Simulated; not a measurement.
# SrTe: single points about a listed cell, part 2 of 2

Aim: see how energy, forces, stress and gap of SrTe answer to random distortions, further strains and shifts, swapped elements, distortions that keep the symmetry, other functionals. Nothing is relaxed unless a step says so.

DFT PBE, scalar-relativistic, plane waves, PAW.

## Step 6: A distortion of lower symmetry

Against the listed cell: strain xx, yy, zz, yz, xz, xy = -0.8, -0.8, -0.8, +6.0, +6.0, +6.0 %; atoms moved by 0.06 Å root mean square, at most 0.06 Å.

Contents of input.yaml:

```yaml
crystal:
  lattice:
    - [4.0544768471, 0.24527496, 0.24527496]
    - [0.24527496, 4.0544768471, 0.24527496]
    - [0.24527496, 0.24527496, 4.0544768471]
  atoms:
    - { symbol: Sr, position: [-0.0084740039, -0.0084740039, -0.0084740039] }
    - { symbol: Te, position: [0.5084740039, 0.5084740039, 0.5084740039] }
basis:
  ecutwfc: 420
kpoints:
  mp_grid: { grid: [10, 10, 10] }
hamiltonian:
  xc: pbe
scf:
  occupations: { method: gaussian, width: 0.05 }
output:
  forces: true
  stress: true
  eigenvalues: true
```

Launch:

```bash
$ dft run input.yaml --threads 1 --pin off --max-ram 1331MiB --backend cpu --events-out ev --progress --plain --runs-dir out
```

The log of the run, cut to the lines that bear on the results:

```text
Warning: RAYON_NUM_THREADS=1 ignored (pool sized by the plan → 1); use --threads N
[...]
Pseudopotentials: kind: paw
Pseudopotential: Sr, paw, valence charge 10, recommended cutoff 420 eV (normal), Sr.paw
Pseudopotential: Te, paw, valence charge 16, recommended cutoff 420 eV (normal), Te.paw
Functional definition: PBE
[...]
Crystal: 2 atoms, lattice volume = 65.948 Å³
Basis set: ecut = 420 eV, 1293 PW (Γ), exchange–correlation on 60×60×60 points (8 copies of the dense FFT grid, shifted against one another)
Bands: 17, of which v1, the nominal top of the filled ones, is band 13 counted from 1 (12 counted from 0)
Symmetry: 6 space group operations
Space group: R3m (ITA 160), of the structure as read, at distance tolerance 4.0e-5 Å
k-points: 116 of 1000 (time reversal used)
[...]
SCF iter   1: F=—  HF=-10527.186620 eV  |F-HF|=—  |Δ(HF+E_count)|=         —  Δρ=1.09e-3  dr2=4.93e-4  ethr=1.77e-3  ⟨swp⟩=9.4  Hψ=13079  notcnv=0
[...]
SCF iter   6: F=-10527.188568 eV  HF=-10527.188568 eV  |F-HF|=2.63e-9  |Δ(HF+E_count)|=   1.47e-7  Δρ=3.76e-6  dr2=1.10e-8  ethr=3.85e-10  ⟨swp⟩=5.4  Hψ=11271  notcnv=0
[...]
SCF converged after 6 iterations
Free energy (F): -10527.188568 eV
[...]
E sigma→0 (E₀):  -10527.188568 eV
Fermi energy:    9.248836 eV
[...]
--- Forces (eV/Å), atoms counted from 1 ---
  atom   1  Sr     0.01839257     0.01839257     0.01839257
  atom   2  Te    -0.01841150    -0.01841150    -0.01841150
[...]
--- Stress (GPa, compression-positive) ---
        2.293152       0.202464       0.202464
        0.202464       2.293152       0.202464
        0.202464       0.202464       2.293152
  P = ⅓ Tr σ = 2.2932 GPa (22.932 kbar)
--- Band table (eV; the first three rows and the last of 116) ---
  k-point 0: bands = ["-26.9097", "-26.9097", "-26.9037", "-26.9032", "-26.9032", "-26.6783", "-8.6383", "-8.6297", "-8.6297", "-2.1054", "8.1897", "8.1897", "8.6883", "10.1060", "10.1060", "10.9328", "13.3218"]
[...]
```

Wall time 22 s (1 thread of an x86-64 CPU, shared host); peak memory 0.45 GiB.

## Step 7: A change within the space group

What differs from the listed cell: strain xx, yy, zz, yz, xz, xy = +2.0, +2.0, +2.0, +0.0, +0.0, +0.0 %.

Contents of input.yaml:

```yaml
crystal:
  lattice:
    - [4.1682844286, 0.0, 0.0]
    - [0.0, 4.1682844286, 0.0]
    - [0.0, 0.0, 4.1682844286]
  atoms:
    - { symbol: Sr, position: [0.0, 0.0, 0.0] }
    - { symbol: Te, position: [0.5, 0.5, 0.5] }
basis:
  ecutwfc: 420
kpoints:
  mp_grid: { grid: [10, 10, 10] }
hamiltonian:
  xc: pbe
scf:
  occupations: { method: gaussian, width: 0.05 }
output:
  forces: true
  stress: true
  eigenvalues: true
```

Launch:

```bash
$ dft run input.yaml --threads 1 --pin off --max-ram 1331MiB --backend cpu --events-out ev --progress --plain --runs-dir out
```

The log of the run, cut to the lines that bear on the results:

```text
Warning: RAYON_NUM_THREADS=1 ignored (pool sized by the plan → 1); use --threads N
[...]
[... 4 set-up lines as earlier in the session ...]
[...]
Crystal: 2 atoms, lattice volume = 72.422 Å³
Basis set: ecut = 420 eV, 1365 PW (Γ), exchange–correlation on 60×60×60 points (8 copies of the dense FFT grid, shifted against one another)
Bands: 17, of which v1, the nominal top of the filled ones, is band 13 counted from 1 (12 counted from 0)
[... 1 set-up line as earlier in the session ...]
Space group: Pm-3m (ITA 221), of the structure as read, at distance tolerance 4.2e-5 Å
k-points: 56 of 1000
[...]
SCF iter   1: F=—  HF=-10527.168897 eV  |F-HF|=—  |Δ(HF+E_count)|=         —  Δρ=1.17e-3  dr2=5.83e-4  ethr=1.77e-3  ⟨swp⟩=9.4  Hψ=6282  notcnv=0
[...]
SCF iter   6: F=-10527.171833 eV  HF=-10527.171833 eV  |F-HF|=7.09e-9  |Δ(HF+E_count)|=   1.16e-7  Δρ=2.39e-6  dr2=3.69e-9  ethr=3.85e-10  ⟨swp⟩=8.0  Hψ=5162  notcnv=0
[...]
SCF converged after 6 iterations
Free energy (F): -10527.171833 eV
[...]
E sigma→0 (E₀):  -10527.171833 eV
Fermi energy:    8.254352 eV
[...]
--- Forces (eV/Å), atoms counted from 1 ---
  atom   1  Sr     0.00000000    -0.00000000     0.00000000
  atom   2  Te     0.00000000     0.00000000     0.00000000
[...]
--- Stress (GPa, compression-positive) ---
       -1.895769       0.000000       0.000000
        0.000000      -1.895769       0.000000
        0.000000       0.000000      -1.895769
  P = ⅓ Tr σ = -1.8958 GPa (-18.958 kbar)
--- Band table (eV; the first three rows and the last of 56) ---
  k-point 0: bands = ["-28.0969", "-27.8725", "-27.8725", "-27.8725", "-27.8700", "-27.8700", "-10.0206", "-10.0206", "-10.0206", "-2.8222", "7.2943", "7.2943", "7.2943", "9.0622", "9.0622", "9.3950", "12.5317"]
[...]
```

It took 6.5 s on 1 thread of an x86-64 CPU, shared host; peak memory 0.38 GiB.

## Step 8: Functional and cell changed: LDA

The change: strain xx, yy, zz, yz, xz, xy = +1.0, +1.0, +1.0, +0.0, +0.0, +0.0 %.

Edit input.yaml of step 7 so:

```diff
@@ -2,5 +2,5 @@
   lattice:
-    - [4.1682844286, 0.0, 0.0]
-    - [0.0, 4.1682844286, 0.0]
-    - [0.0, 0.0, 4.1682844286]
+    - [4.1272417519, 0.0, 0.0]
+    - [0.0, 4.1272417519, 0.0]
+    - [0.0, 0.0, 4.1272417519]
   atoms:
@@ -13,3 +13,3 @@
 hamiltonian:
-  xc: pbe
+  xc: lda
 scf:
```

Launch:

```bash
$ dft run input.yaml --threads 1 --pin off --max-ram 1331MiB --backend cpu --events-out ev --progress --plain --runs-dir out
```

The log of the run, cut to the lines that bear on the results:

```text
Warning: RAYON_NUM_THREADS=1 ignored (pool sized by the plan → 1); use --threads N
[...]
[... 3 set-up lines as earlier in the session ...]
Functional definition: SPW92
[...]
Crystal: 2 atoms, lattice volume = 70.304 Å³
Basis set: ecut = 420 eV, 1357 PW (Γ)
Bands: 17, of which v1, the nominal top of the filled ones, is band 13 counted from 1 (12 counted from 0)
[... 2 set-up lines as earlier in the session ...]
k-points: 56 of 1000
[...]
SCF iter   1: F=—  HF=-10274.550911 eV  |F-HF|=—  |Δ(HF+E_count)|=         —  Δρ=4.54e-3  dr2=5.12e-3  ethr=1.77e-3  ⟨swp⟩=9.4  Hψ=6263  notcnv=0
[...]
SCF iter   6: F=-10274.551228 eV  HF=-10274.551228 eV  |F-HF|=4.64e-9  |Δ(HF+E_count)|=   8.51e-8  Δρ=4.98e-6  dr2=2.58e-8  ethr=3.85e-10  ⟨swp⟩=7.1  Hψ=4996  notcnv=0
[...]
SCF converged after 6 iterations
Free energy (F): -10274.551228 eV
[...]
E sigma→0 (E₀):  -10274.551228 eV
Fermi energy:    8.246612 eV
[...]
--- Forces (eV/Å), atoms counted from 1 ---
  atom   1  Sr     0.00000000    -0.00000000     0.00000000
  atom   2  Te     0.00000000     0.00000000     0.00000000
[...]
--- Stress (GPa, compression-positive) ---
       -4.030557       0.000000       0.000000
        0.000000      -4.030557       0.000000
        0.000000       0.000000      -4.030557
  P = ⅓ Tr σ = -4.0306 GPa (-40.306 kbar)
--- Band table (eV; the first three rows and the last of 56) ---
  k-point 0: bands = ["-27.8589", "-27.7741", "-27.7741", "-27.7741", "-27.7712", "-27.7712", "-9.8047", "-9.8047", "-9.8047", "-2.9511", "7.3540", "7.3540", "7.3540", "8.9673", "8.9674", "9.3704", "12.5972"]
[...]
```

It took 6.9 s on 1 thread of an x86-64 CPU, shared host; peak memory 0.37 GiB.

## Step 9: Random moves and strain, cell strained

Against the listed cell: strain xx, yy, zz, yz, xz, xy = -3.6, -2.9, -3.6, +0.2, +0.4, -0.5 %; atoms moved by 0.03 Å root mean square, at most 0.03 Å.

Contents of input.yaml:

```yaml
crystal:
  lattice:
    - [3.9410371781, -0.0198263926, 0.0170057306]
    - [-0.0198263926, 3.9710016024, 0.0083802278]
    - [0.0170057306, 0.0083802278, 3.9396472867]
  atoms:
    - { symbol: Sr, position: [0.0008219347, -0.0030162068, 0.0066390797] }
    - { symbol: Te, position: [0.4991780653, 0.5030162068, 0.4933609203] }
basis:
  ecutwfc: 420
kpoints:
  mp_grid: { grid: [10, 10, 10] }
hamiltonian:
  xc: pbe
scf:
  occupations: { method: gaussian, width: 0.05 }
output:
  forces: true
  stress: true
  eigenvalues: true
  populations: true
```

Launch:

```bash
$ dft run input.yaml --threads 1 --pin off --max-ram 1331MiB --backend cpu --events-out ev --progress --plain --runs-dir out
```

The log of the run, cut to the lines that bear on the results:

```text
Warning: RAYON_NUM_THREADS=1 ignored (pool sized by the plan → 1); use --threads N
[...]
[... 4 set-up lines as earlier in the session ...]
[...]
Crystal: 2 atoms, lattice volume = 61.652 Å³
Basis set: ecut = 420 eV, 1213 PW (Γ), exchange–correlation on 54×54×54 points (8 copies of the dense FFT grid, shifted against one another)
Bands: 17, of which v1, the nominal top of the filled ones, is band 13 counted from 1 (12 counted from 0)
Symmetry: 1 space group operations
Space group: P1 (ITA 1), of the structure as read, at distance tolerance 4.0e-5 Å
k-points: 504 of 1000 (time reversal used)
[...]
SCF converged after 6 iterations
Free energy (F): -10527.112254 eV
[...]
E sigma→0 (E₀):  -10527.112254 eV
Entropy (-TS):   -0.000000 eV (-0.000 meV/atom)
Fermi energy:    10.234987 eV
[...]
--- Forces (eV/Å), atoms counted from 1 ---
  atom   1  Sr    -0.00380852     0.04634137    -0.09640568
  atom   2  Te     0.00381270    -0.04636170     0.09644765
[...]
--- Stress (GPa, compression-positive) ---
        4.710883       0.110446      -0.084129
        0.110446       3.894117      -0.091640
       -0.084129      -0.091640       4.733866
  P = ⅓ Tr σ = 4.4463 GPa (44.463 kbar)
--- Band table (eV; the first three rows and the last of 504) ---
  k-point 0: bands = ["-26.0407", "-26.0404", "-26.0385", "-26.0375", "-26.0353", "-25.7592", "-7.7015", "-7.6990", "-7.6982", "-1.4577", "9.2209", "9.3003", "9.3221", "10.6921", "10.7261", "12.3288", "14.8305"]
[...]
--- Löwdin populations: 2 sites ---
  site symbol       q [e]
     0     Sr      8.4631
     1     Te     17.2202
  spilling = 0.012178 (of n_electrons = 26.000000)
```

Run time: 1.8 min. Hardware: 1 thread of an x86-64 CPU, shared host; peak memory 0.77 GiB.

Site by site:

| atom | Löwdin electrons |
| --- | --- |
| Sr1 | 8.46 |
| Te2 | 17.22 |

The Löwdin counts miss 0.32 of the 26 electrons, which the atomic orbitals do not span, so they are no charges.

Sizes of the forces (eV/Å): Sr1 0.11, Te2 0.11.

## Step 10: All points side by side

The summary covers parts 1 to 2.

```
step                                               case  energy (meV/atom)  pressure (GPa)  largest force (eV/Å)  gap on the mesh (eV)
   2               a distortion that keeps the symmetry               +0.0            -0.3                  0.00                  0.50
   3                         a change within a subgroup              +28.0            -1.9                  0.11                  0.37
   5  substitution of an element, cell strained: Te → O                n/a           -14.6                  0.00                  1.36
   6                     a distortion of lower symmetry               +4.7             2.3                  0.03                  0.75
   7                    a change within the space group              +13.1            -1.9                  0.00                  0.57
   8                   functional and cell changed: LDA                n/a            -4.0                  0.00                  0.40
   9             random moves and strain, cell strained              +42.9             4.4                  0.11                  0.28
```

Energies are counted from step 2, with the smearing taken to zero. Other atoms or functionals have another zero of energy (n/a). 

**Reading.** Among the distorted cells of the listed formula and level the largest force, 0.11 eV/Å, comes in step 3, shared by 2 atoms. Among the distorted cells of the listed formula and level the gap runs from 0.28 eV to 0.75 eV. Spin-orbit coupling is left out, which matters for the bands of Te.

The gaps are Kohn-Sham values of a semilocal functional, not quasiparticle or optical gaps. Such gaps usually fall short of the measured ones; spin-orbit coupling, left out here, narrows gaps with Te, so the two errors partly cancel.
